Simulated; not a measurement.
# GaLiH (quartet): inputs that go wrong at angle Li2–Ga1–H3 = 123.6°

3 inputs are run for GaLiH (quartet) as typed; the log has to tell whether the result can be used and what must change.

The runs use an electronic-structure code, Gaussian basis; the settings change from run to run.

26 further runs of the same task are left out: 14 for a known fault of the program, 8 that didn't finish, 4 set aside as unsound or not needed. Runs told in other sessions of the task aren't counted.

### 1 The system

The geometry derives from a PBE0/def2-TZVP stationary point (not a proven minimum). One angle is set to the value named; bond lengths are kept. No spin-orbit coupling is included. The filled d shell of Ga may be among the frozen orbitals whatever the setting's name suggests.

3 atoms, charge 0, spin multiplicity 4.

Atoms are counted from 1 here; the program's logs count them from 0.

Bond lengths: Ga1–Li2 2.347 Å, Ga1–H3 1.565 Å. Angles: Li2–Ga1–H3 123.6°.

As a file:

```xyz
3

Ga   -0.1087    0.0000    0.1670
Li    1.0005    0.0000   -1.9016
H     0.6309    0.0000    1.5463
```

### 2 Attempt 1

in.yaml reads:

```yaml
crystal:
  periodic: [false, false, false]
  atoms:
    - {symbol: Ga, position_ang: [-0.108716, 0.000000, 0.166957]}
    - {symbol: Li, position_ang: [1.000455, 0.000000, -1.901639]}
    - {symbol: H, position_ang: [0.630873, 0.000000, 1.546285]}
basis:
  gaussian: {orbitals: cc-pVDZ}
magnetization: {spin_polarized: false, initial_magnetization: 3}
correlation: {method: ccsd_t, frozen_orbitals: {Ga: 9}}
accuracy: high
scf: {lower_state_search: full}
```

Command:

```bash
$ dft run in.yaml --threads 1 --pin off --events-out ev --progress --plain --max-ram 2393MiB
```

Log:

```text
Functional definition: HF
  name "HF"
  cite "Fock, Z. Phys. 61, 126 (1930) doi:10.1007/BF01340294"
  parent pbe
  exchange = exact_x
  correlation = 0
Error: "frozen_orbitals" has no count for Li
```

Run time: 0.03 s. Hardware: 1 thread of Intel Xeon at 2.60GHz, shared host.

Diagnosis: The run was refused. The frozen-orbital counts are incomplete or too large. Cure: leave frozen_orbitals out, or give each element a count that its core has.

### 3 Attempt 2

in.yaml reads:

```yaml
crystal:
  periodic: [false, false, false]
  atoms:
    - {symbol: Ga, position_ang: [-0.108716, 0.000000, 0.166957]}
    - {symbol: Li, position_ang: [1.000455, 0.000000, -1.901639]}
    - {symbol: H, position_ang: [0.630873, 0.000000, 1.546285]}
basis:
  gaussian: {orbitals: def2-SVP}
magnetization: {spin_polarized: false, initial_magnetization: 3}
correlation: {method: fic_mrcisd_q, electrons: valence}
output: {forces: true}
```

Same command.

Log:

```text
Error: this correlation method needs an active space: name one as the reference
```

Run time: 0.03 s. Hardware: 1 thread of Intel Xeon at 2.60GHz, shared host.

Diagnosis: The run was refused. This method needs an active space and has none. Cure: add an active_space block.

### 4 Attempt 3

in.yaml reads:

```yaml
crystal:
  periodic: [false, false, false]
  atoms:
    - {symbol: Ga, position_ang: [-0.057533, 0.000000, 0.088354]}
    - {symbol: Li, position_ang: [0.529441, 0.000000, -1.006347]}
    - {symbol: H, position_ang: [0.333858, 0.000000, 0.818294]}
basis:
  gaussian: {orbitals: cc-pVDZ}
magnetization: {spin_polarized: false, initial_magnetization: 3}
hamiltonian: {xc: hf}
output: {forces: true, orbitals: {seedname: orbitals}}
```

The command is unchanged.

Log, shortened:

```text
Functional definition: HF
  name "HF"
  cite "Fock, Z. Phys. 61, 126 (1930) doi:10.1007/BF01340294"
  parent pbe
[...]
504 factors; integrals over basis functions are off by at most 5.3e-4 eV
[...]
mean field -52524.27883485 eV, -1930.2316449458 hartree, gradient 1.9e-5 eV, S^2 3.750000; 0 other end points of the search recorded, 0 dependent functions left out
[...]
reference -52524.27883485 eV, -1930.2316449458 hartree; 19, 16 occupied and 27, 30 virtual orbitals, 504 factors
Total energy: -52524.27883485 eV, -1930.2316449458 hartree
Atom 0 at    -0.057533     0.000000     0.088354 Å, force   -48.291043     0.000000   -35.216745 eV/Å
Atom 1 at     0.529441     0.000000    -1.006347 Å, force    14.816218    -0.000000   -28.469932 eV/Å
Atom 2 at     0.333858     0.000000     0.818294 Å, force    33.474825     0.000000    63.686677 eV/Å
Dipole moment:    -0.261841     0.000000    -0.070045 e Å
```

It took 0.72 s on 1 thread of Intel Xeon at 2.60GHz, shared host.

What is wrong: The run converged, which proves nothing about the input. The coordinates are scaled by the bohr-ångström factor. The shortest distance is 0.83 Å, against 1.57 Å in the geometry of step 1. Its energy belongs to another geometry. Fix: restore the coordinates in ångström.

### 5 How the runs ended

```csv
attempt,level,ended,cause,time
1,CCSD(T) on ROHF/cc-pVDZ,refused,the frozen-orbital counts are incomplete or too large,0.03 s
2,'fic_mrcisd_q'/def2-SVP,refused,this method needs an active space and has none,0.03 s
3,HF (ROHF)/cc-pVDZ,converged,the coordinates are scaled by the bohr-ångström factor,0.72 s
```

2 refused, 1 converged. The input that converges on a wrong geometry or spin is the dangerous one: no error points at it, so geometry and ⟨S²⟩ have to be checked.
